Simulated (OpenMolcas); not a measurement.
# At³⁺: RASSCF and RASPT2 terms and fine-structure levels

Aim: the low terms and levels of At³⁺, with their order and spacing, then second-order correlation under several settings.

The numbers are computed with OpenMolcas 26.06 (state-averaged RASSCF and RASPT2, spin-orbit coupling by RASSI with atomic mean-field integrals), except any that are marked as measured or tabulated.

## (1) The system

- Species: At³⁺ (astatine, Z = 85, 82 electrons)
- Basis: ANO-RCC [11s10p9d6f4g], 164 functions
- Scalar Hamiltonian: DKH2, point nucleus
- Inactive shells: 1s 2s 2p 3s 3p 3d 4s 4p 4d 4f 5s 5p 5d
- Active space: 4 electrons in 9 orbitals (RAS2 6s 6p; RAS3 6d, at most 2 electrons)
- Some configurations of this space: 6p4, 6s 6p3, 6s2 6p2
- Orbitals: optimised for each spin and parity, averaged over the low roots

Outer shells as boxes (Hund's rule):

6p4
```
6p [↑↓][↑ ][↑ ]
```

6s 6p3
```
6s [↑ ]
6p [↑ ][↑ ][↑ ]
```

6s2 6p2
```
6s [↑↓]
6p [↑ ][↑ ][  ]
```

The work runs as a chain of OpenMolcas steps in one folder; each step below is one input file. Labels, J, g values, rates, χT and fits are worked out afterwards by a script from the matrices that RASSI stores.

## (2) GATEWAY and SEWARD: basis and integrals

File a.inp:

```
&GATEWAY
Coord
1

At 0.0 0.0 0.0
Basis=ANO-RCC
Group=XYZ
NoMove
AngMom=0.0 0.0 0.0
AMFI
&SEWARD
```

Standard output:

```text
Basis set label: AT.ANO-RCC.........

      Electronic valence basis set:
      ------------------
      Associated Effective Charge  85.000000 au
      Associated Actual Charge     85.000000 au
      Nuclear Model: Point charge

      Shell  nPrim  nBasis  Cartesian Spherical Contaminant
         s      25      11        X
         p      22      10        X
         d      16       9                 X
         f      12       6                 X
         g       4       4                 X
                  Relativistic Douglas-Kroll-Hess integrals:
                    - DKH order of Hamiltonian: 2
                    - DKH order of Properties : 0
                  Atomic mean-field integrals
```

## (3) A small preliminary run for start orbitals

File a.inp:

```
&RASSCF
FileOrb=start.orb
Symmetry=1
Spin=3
nActEl=4 0 0
Inactive=20 19
Ras2=1 3
CIRoot=6 6 1
SDav=6
CIMx=300
Iter=120 100
PrWF=0.3
OrbListing=Nothing
MaxOrb=0
Atom
>>> COPY $Project.JobIph JOBPRE
```


## (4) Reference wave functions, triplets of even parity, 6 roots

File a.inp:

```
&RASSCF
FileOrb=start.orb
Symmetry=1
Spin=3
nActEl=4 0 2
Inactive=20 19
Ras2=1 3
Ras3=5 0
CIRoot=6 6 1
SDav=211
CIMx=300
Iter=120 100
PrWF=0.3
OrbListing=Nothing
MaxOrb=0
Thrs=2.0e-7 1.0e-1 5.0e-4
Atom
>>> COPY $Project.JobIph JOB001
```

Standard output, shortened:

```text
[...]
      Number of active orbitals                  9
[...]
      Spin quantum number                      1.0
[...]
      Active orbitals                            6   3
[...]
      Number of CSFs                           211
      Number of root(s) required                 6
[...]
      Convergence after  4 iterations
[...]
      Natural orbitals and occupation numbers for root  1
      sym 1:   1.972228   0.003261   0.002699   0.003261   0.004926   0.004926
      sym 2:   0.995674   0.017350   0.995674
      Natural orbitals and occupation numbers for root  2
      sym 1:   1.972228   0.004926   0.002699   0.003261   0.003261   0.004926
      sym 2:   0.995674   0.995674   0.017350
      Natural orbitals and occupation numbers for root  3
      sym 1:   1.972228   0.003261   0.004926   0.004926   0.003261   0.002699
      sym 2:   0.017350   0.995674   0.995674
::    RASSCF root number  1 Total energy: -22843.48257654
::    RASSCF root number  2 Total energy: -22843.48257654
::    RASSCF root number  3 Total energy: -22843.48257654
::    RASSCF root number  4 Total energy: -22842.50033420
::    RASSCF root number  5 Total energy: -22842.50033420
::    RASSCF root number  6 Total energy: -22842.50033420
```

## (5) RASSCF: singlets of even parity, 11 roots

File a.inp:

```
&RASSCF
FileOrb=start.orb
Symmetry=1
Spin=1
nActEl=4 0 2
Inactive=20 19
Ras2=1 3
Ras3=5 0
CIRoot=11 11 1
SDav=192
CIMx=300
Iter=120 100
PrWF=0.3
OrbListing=Nothing
MaxOrb=0
Thrs=2.0e-7 1.0e-1 5.0e-4
Atom
>>> COPY $Project.JobIph JOB002
```

Standard output, shortened:

```text
[...]
      Number of active orbitals                  9
[...]
      Spin quantum number                      0.0
[...]
      Active orbitals                            6   3
[...]
      Number of CSFs                           192
      Number of root(s) required                11
[...]
      Convergence after  7 iterations
[...]
      Natural orbitals and occupation numbers for root  1
      sym 1:   1.972162   0.008372   0.001813   0.001813   0.008399   0.001912
      sym 2:   1.320339   0.340624   0.344567
      Natural orbitals and occupation numbers for root  2
      sym 1:   1.972162   0.001913   0.001812   0.004003   0.004004   0.010576
      sym 2:   0.994500   0.994352   0.016677
      Natural orbitals and occupation numbers for root  3
      sym 1:   1.972162   0.004004   0.001812   0.004003   0.001913   0.010576
      sym 2:   0.994392   0.016677   0.994460
::    RASSCF root number  1 Total energy: -22843.43351847
::    RASSCF root number  2 Total energy: -22843.43351847
[...]
::    RASSCF root number  8 Total energy: -22842.44916166
::    RASSCF root number  9 Total energy: -22842.44916166
::    RASSCF root number 10 Total energy: -22842.44916166
::    RASSCF root number 11 Total energy: -22842.44916166
```

## (6) Reference wave functions, quintets of odd parity, 1 root

File a.inp:

```
&RASSCF
FileOrb=start.orb
Symmetry=2
Spin=5
nActEl=4 0 2
Inactive=20 19
Ras2=1 3
Ras3=5 0
CIRoot=1 1 1
SDav=36
CIMx=300
Iter=120 100
PrWF=0.3
OrbListing=Nothing
MaxOrb=0
Thrs=2.0e-7 1.0e-1 5.0e-4
Atom
>>> COPY $Project.JobIph JOB003
```

Standard output, shortened:

```text
[...]
      Number of active orbitals                  9
[...]
      Spin quantum number                      2.0
[...]
      Active orbitals                            6   3
[...]
      Number of CSFs                            36
      Number of root(s) required                 1
[...]
      Convergence after  4 iterations
[...]
      Natural orbitals and occupation numbers for root  1
      sym 1:   1.000000   0.002777   0.002777   0.002777   0.002777   0.002777
      sym 2:   0.995372   0.995372   0.995372
::    RASSCF root number  1 Total energy: -22843.11325643
```

## (7) RASSCF: triplets of odd parity, 8 roots

File a.inp:

```
&RASSCF
FileOrb=start.orb
Symmetry=2
Spin=3
nActEl=4 0 2
Inactive=20 19
Ras2=1 3
Ras3=5 0
CIRoot=8 8 1
SDav=174
CIMx=300
Iter=120 100
PrWF=0.3
OrbListing=Nothing
MaxOrb=0
Thrs=2.0e-7 1.0e-1 5.0e-4
Atom
>>> COPY $Project.JobIph JOB004
```

Standard output, shortened:

```text
[...]
      Number of active orbitals                  9
[...]
      Spin quantum number                      1.0
[...]
      Active orbitals                            6   3
[...]
      Number of CSFs                           174
      Number of root(s) required                 8
[...]
      Convergence after  7 iterations
[...]
      Natural orbitals and occupation numbers for root  1
      sym 1:   1.263360   0.049635   0.005476   0.184312   0.047060   0.002965
      sym 2:   0.907487   0.768549   0.771156
      Natural orbitals and occupation numbers for root  2
      sym 1:   1.263360   0.046643   0.184303   0.005476   0.050061   0.002965
      sym 2:   0.907478   0.768127   0.771587
      Natural orbitals and occupation numbers for root  3
      sym 1:   1.263360   0.048329   0.002965   0.048353   0.005476   0.184324
      sym 2:   0.769858   0.907500   0.769834
::    RASSCF root number  1 Total energy: -22843.00498201
::    RASSCF root number  2 Total energy: -22843.00498201
[...]
::    RASSCF root number  5 Total energy: -22843.00498201
::    RASSCF root number  6 Total energy: -22842.94947788
::    RASSCF root number  7 Total energy: -22842.94947788
::    RASSCF root number  8 Total energy: -22842.94947788
```

## (8) Reference wave functions, singlets of odd parity, 8 roots

File a.inp:

```
&RASSCF
FileOrb=start.orb
Symmetry=2
Spin=1
nActEl=4 0 2
Inactive=20 19
Ras2=1 3
Ras3=5 0
CIRoot=8 8 1
SDav=138
CIMx=300
Iter=120 100
PrWF=0.3
OrbListing=Nothing
MaxOrb=0
Thrs=2.0e-7 1.0e-1 5.0e-4
Atom
>>> COPY $Project.JobIph JOB005
```

Standard output, shortened:

```text
[...]
      Number of active orbitals                  9
[...]
      Spin quantum number                      0.0
[...]
      Active orbitals                            6   3
[...]
      Number of CSFs                           138
      Number of root(s) required                 8
[...]
      Convergence after  7 iterations
[...]
      Natural orbitals and occupation numbers for root  1
      sym 1:   1.802421   0.139785   0.552471   0.001399   0.140993   0.003007
      sym 2:   0.721086   0.318831   0.320008
      Natural orbitals and occupation numbers for root  2
      sym 1:   1.802421   0.140415   0.001399   0.552472   0.140361   0.003007
      sym 2:   0.721086   0.319446   0.319393
      Natural orbitals and occupation numbers for root  3
      sym 1:   1.802421   0.140037   0.140740   0.003007   0.001399   0.552472
      sym 2:   0.319077   0.319762   0.721086
::    RASSCF root number  1 Total energy: -22842.95833426
::    RASSCF root number  2 Total energy: -22842.95833426
[...]
::    RASSCF root number  5 Total energy: -22842.95833426
::    RASSCF root number  6 Total energy: -22842.81786591
::    RASSCF root number  7 Total energy: -22842.81786591
::    RASSCF root number  8 Total energy: -22842.81786591
```

## (9) State interaction with spin-orbit coupling

File a.inp:

```
&RASSI
NrOfJobIphs=5 6 11 1 8 8
1 2 3 4 5 6
1 2 3 4 5 6 7 8 9 10 11
1
1 2 3 4 5 6 7 8
1 2 3 4 5 6 7 8
IphNames
JOB001
JOB002
JOB003
JOB004
JOB005
EJob
SpinOrbit
DIPRint=1.0
SOCoupling=1000.0
Subsets=2
MEES
Property=10
'ANGMOM' 1 'ANGMOM' 2 'ANGMOM' 3 'MLTPL  1' 1 'MLTPL  1' 2 'MLTPL  1' 3
'AMFI' 1 'AMFI' 2 'AMFI' 3 'MLTPL  2' 6
SOProperty=3
'ANGMOM' 1 'ANGMOM' 2 'ANGMOM' 3
```

Standard output:

```text
SPIN-FREE ENERGIES:
  (Shifted by EMIN (a.u.) =     -22843.4825765449)

 SF State       Relative EMIN(au)   Rel lowest level(eV)    D:o, cm**(-1)      L_eff

     1             0.0000000000        0.0000000000              0.0000         1.0
     2             0.0000000000        0.0000000000              0.0000         1.0
     3             0.0000000030        0.0000000815              0.0007         1.0
     7             0.0490580724        1.3349381554          10767.0023         2.0
     8             0.0490580733        1.3349381818          10767.0026         2.0
     9             0.0490580733        1.3349381818          10767.0026         2.0
    10             0.0490580763        1.3349382620          10767.0032         2.0
    11             0.0490580763        1.3349382620          10767.0032         2.0
    12             0.1169517641        3.1824196258          25667.9453         0.0
    18             0.3693201126       10.0497122334          81056.3956         0.0
    19             0.4775945304       12.9960092350         104819.8835         2.0
    20             0.4775945304       12.9960092350         104819.8835         2.0
    21             0.4775945304       12.9960092350         104819.8835         2.0
    22             0.4775945308       12.9960092474         104819.8836         2.0
    23             0.4775945308       12.9960092474         104819.8836         2.0
    27             0.5242422820       14.2653592227         115057.8816         2.0
    28             0.5242422820       14.2653592227         115057.8816         2.0
    29             0.5242422832       14.2653592559         115057.8819         2.0
    30             0.5242422832       14.2653592559         115057.8819         2.0
    31             0.5242422832       14.2653592559         115057.8819         2.0
    24             0.5330986632       14.5063536312         117001.6326         1.0
    25             0.5330986632       14.5063536312         117001.6326         1.0
    26             0.5330986632       14.5063536312         117001.6326         1.0
    32             0.6647106382       18.0876979187         145887.1223         1.0
    33             0.6647106382       18.0876979187         145887.1223         1.0
    34             0.6647106382       18.0876979187         145887.1223         1.0
     4             0.9822423427       26.7281757743         215577.2761         1.0
     5             0.9822423427       26.7281757743         215577.2761         1.0
     6             0.9822423427       26.7281757743         215577.2761         1.0
    13             1.0334148801       28.1206514539         226808.3498         2.0
    14             1.0334148801       28.1206514539         226808.3498         2.0
    16             1.0334148819       28.1206515038         226808.3503         2.0
    15             1.0334148819       28.1206515038         226808.3503         2.0
    17             1.0334148825       28.1206515206         226808.3504         2.0
     Dipole printing threshold changed to   1.00000000E+00

++ Dipole transition strengths (spin-free states):
   -----------------------------------------------
     for osc. strength at least  1.00000000E+00
Eigenvalues of complex Hamiltonian:
   -----------------------------------
  (Shifted by EMIN (a.u.) =     -22843.4825765449)

 SO State       Relative EMIN(au)   Rel lowest level(eV)    D:o, cm**(-1)     J-value

     1            -0.1438646475        0.0000000000              0.0000         0.0
     2            -0.0433085523        2.7362707454          22069.5119         0.6
     3            -0.0433085505        2.7362707945          22069.5123         0.8
     4            -0.0433085505        2.7362707945          22069.5123         0.9
     5            -0.0147940748        3.5121892056          28327.7164         1.3
     6            -0.0147940745        3.5121892143          28327.7164         1.1
     7            -0.0147940745        3.5121892143          28327.7164         1.7
     8            -0.0147940735        3.5121892409          28327.7166         1.8
     9            -0.0147940735        3.5121892409          28327.7166         1.8
    10             0.1070565875        6.8279146420          55070.8455         1.3
    11             0.1070565878        6.8279146489          55070.8456         1.7
    12             0.1070565878        6.8279146489          55070.8456         1.1
    13             0.1070565885        6.8279146701          55070.8458         1.8
    14             0.1070565885        6.8279146701          55070.8458         1.8
    15             0.1741666624        8.6540728114          69799.8045         0.0
    16             0.3370021556       13.0850523101         105538.0643         1.3
    17             0.3370021558       13.0850523158         105538.0644         1.2
    18             0.3370021558       13.0850523159         105538.0644         1.6
    19             0.3370021564       13.0850523323         105538.0645         1.8
    20             0.3370021564       13.0850523323         105538.0645         1.8
    21             0.4279932914       15.5610472511         125508.3103         0.6
    22             0.4279932932       15.5610473005         125508.3107         0.7
    23             0.4279932931       15.5610472979         125508.3107         0.9
    24             0.4397421344       15.8807495579         128086.8833         1.3
    25             0.4397421348       15.8807495670         128086.8834         1.3
    26             0.4397421348       15.8807495684         128086.8834         1.6
    27             0.4397421356       15.8807495893         128086.8836         1.8
    28             0.4397421356       15.8807495892         128086.8836         1.8
    29             0.4836436947       17.0753718716         137722.1621         2.8
    30             0.4836436947       17.0753718716         137722.1621         2.8
    31             0.4836436951       17.0753718808         137722.1622         2.4
    32             0.4836436950       17.0753718784         137722.1621         2.4
    33             0.4836436949       17.0753718772         137722.1621         2.5
    34             0.4836436953       17.0753718875         137722.1622         1.8
    35             0.4836436953       17.0753718875         137722.1622         1.8
    36             0.5156533655       17.9463993876         144747.4728         1.8
    37             0.5156533655       17.9463993877         144747.4728         1.8
    38             0.5156533669       17.9463994252         144747.4731         1.6
    39             0.5156533669       17.9463994248         144747.4731         1.3
    40             0.5156533670       17.9463994286         144747.4731         1.3
    41             0.5440168057       18.7182079118         150972.5283         0.0
Weights of the five most important spin-orbit-free states for each spin-orbit state.

 SO State  Total energy (au)           Spin-free states, spin, and weights
 -------------------------------------------------------------------------------------------------------
    1        -0.143865       1 1.0  0.2733    2 1.0  0.2733    3 1.0  0.2733   12 0.0  0.1799    4 1.0  0.0000
    2        -0.043309       1 1.0  0.5000    2 1.0  0.5000    6 1.0  0.0000    5 1.0  0.0000    3 1.0  0.0000
    3        -0.043309       3 1.0  0.5000    2 1.0  0.4239    1 1.0  0.0761    4 1.0  0.0000    5 1.0  0.0000
    4        -0.043309       3 1.0  0.5000    1 1.0  0.4239    2 1.0  0.0761    4 1.0  0.0000    6 1.0  0.0000
    5        -0.014794       7 0.0  0.4761    3 1.0  0.3492    2 1.0  0.0880    1 1.0  0.0866   17 0.0  0.0000
    6        -0.014794       9 0.0  0.4244    3 1.0  0.2619    2 1.0  0.1934    1 1.0  0.0685    8 0.0  0.0517
    7        -0.014794       8 0.0  0.4244    3 1.0  0.2619    1 1.0  0.1934    2 1.0  0.0685    9 0.0  0.0517
    8        -0.014794       1 1.0  0.2623    2 1.0  0.2615   11 0.0  0.2503   10 0.0  0.2258   14 0.0  0.0000
    9        -0.014794       1 1.0  0.2622    2 1.0  0.2616   10 0.0  0.2503   11 0.0  0.2258   13 0.0  0.0000
   10         0.107057       7 0.0  0.5238    3 1.0  0.3174    2 1.0  0.0802    1 1.0  0.0785    4 1.0  0.0000
   11         0.107057       8 0.0  0.4891    3 1.0  0.2380    1 1.0  0.1909    2 1.0  0.0471    9 0.0  0.0347
   12         0.107057       9 0.0  0.4891    3 1.0  0.2380    2 1.0  0.1909    1 1.0  0.0471    8 0.0  0.0347
```

Time for these steps: 2.2 min (1 thread, shared host).

Spin-free terms, from the roots grouped by L:

```csv
configuration,term,E (cm-1)
6s2 6p2,3P,0.0
6s2 6p2,1D,10767
6s2 6p2,1S,25668
6s 6p3,5S*,81056
6s 6p3,3D*,104820
```

Levels with spin-orbit coupling, from the RASSI matrices grouped by J:

| Configuration | Term | J | E (cm-1) | g | Leading % |
| --- | --- | --- | --- | --- | --- |
| 6s2 6p2 | 3P | 0 | 0.0 |  | 82 |
| 6s2 6p2 | 3P | 1 | 22070 | 1.501 | 100 |
| 6s2 6p2 | 3P | 2 | 28328 | 1.263 | 52 |
| 6s2 6p2 | 1D | 2 | 55071 | 1.239 | 52 |
| 6s2 6p2 | 1S | 0 | 69800 |  | 82 |
| 6s 6p3 | 5S* | 2 | 105538 | 1.873 | 78 |

The table of levels holds 6 of 18 computed; the rest, higher up, is left out.

Orbitals of the lowest block:

```csv
shell,space,energy (hartree),mean occupation,⟨r²⟩ (bohr²)
1s,inactive,-3529.3761,2.000,0.000295
2s,inactive,-647.5433,2.000,0.00483
2p,inactive,-554.9527,6.000,0.00415
3s,inactive,-161.7358,2.000,0.0314
3p,inactive,-134.8933,6.000,0.0326
3d,inactive,-106.9716,10.000,0.0273
4s,inactive,-40.5241,2.000,0.149
4p,inactive,-31.5296,6.000,0.169
4d,inactive,-20.9182,10.000,0.189
4f,inactive,-9.4043,14.000,0.206
5s,inactive,-8.9849,2.000,0.712
5p,inactive,-6.2800,6.000,0.902
5d,inactive,-2.9969,10.000,1.39
6s,RAS2,,1.398,3.97
6p,RAS2,,2.180,5.62
6d,RAS3,,0.421,10.2
```

Transitions at RASSCF energies (vacuum wavelengths; branching counts decays inside the model space alone):

```csv
upper,lower,type,λ (nm),A (s-1),branching %
6s 6p3 5S* 2,6s2 6p2 3P1,E1,119.8,4.64e+05,49.2
6s 6p3 5S* 2,6s2 6p2 3P2,E1,129.5,2.81e+05,29.8
6s2 6p2 1D2,6s2 6p2 3P0,E2,181.6,3.29e-02,0.0
6s 6p3 5S* 2,6s2 6p2 1D2,E1,198.1,1.98e+05,21.0
6s2 6p2 1S0,6s2 6p2 3P1,M1,209.5,1.06e+03,86.7
6s2 6p2 1S0,6s2 6p2 3P2,E2,241.1,1.61e+02,13.1
6s2 6p2 1D2,6s2 6p2 3P1,M1,303,2.32e+02,51.3
6s2 6p2 1D2,6s2 6p2 3P1,E2,303,1.12e+01,2.5
6s2 6p2 3P2,6s2 6p2 3P0,E2,353,7.88e+00,81.9
6s2 6p2 1D2,6s2 6p2 3P2,M1,373.9,1.94e+02,42.9
6s2 6p2 1D2,6s2 6p2 3P2,E2,373.9,1.50e+01,3.3
6s2 6p2 3P1,6s2 6p2 3P0,M1,453.1,1.59e+02,100.0
6s2 6p2 1S0,6s2 6p2 1D2,E2,678.9,2.57e+00,0.2
6s2 6p2 3P2,6s2 6p2 3P1,M1,1598,1.74e+00,18.1
6s2 6p2 3P2,6s2 6p2 3P1,E2,1598,3.07e-03,0.0
```

(Part 1 of 3 ends here.)

Timing: 3 timed runs behind this needed 1.9 to 2.2 min of wall time each, on one thread (processor not recorded).
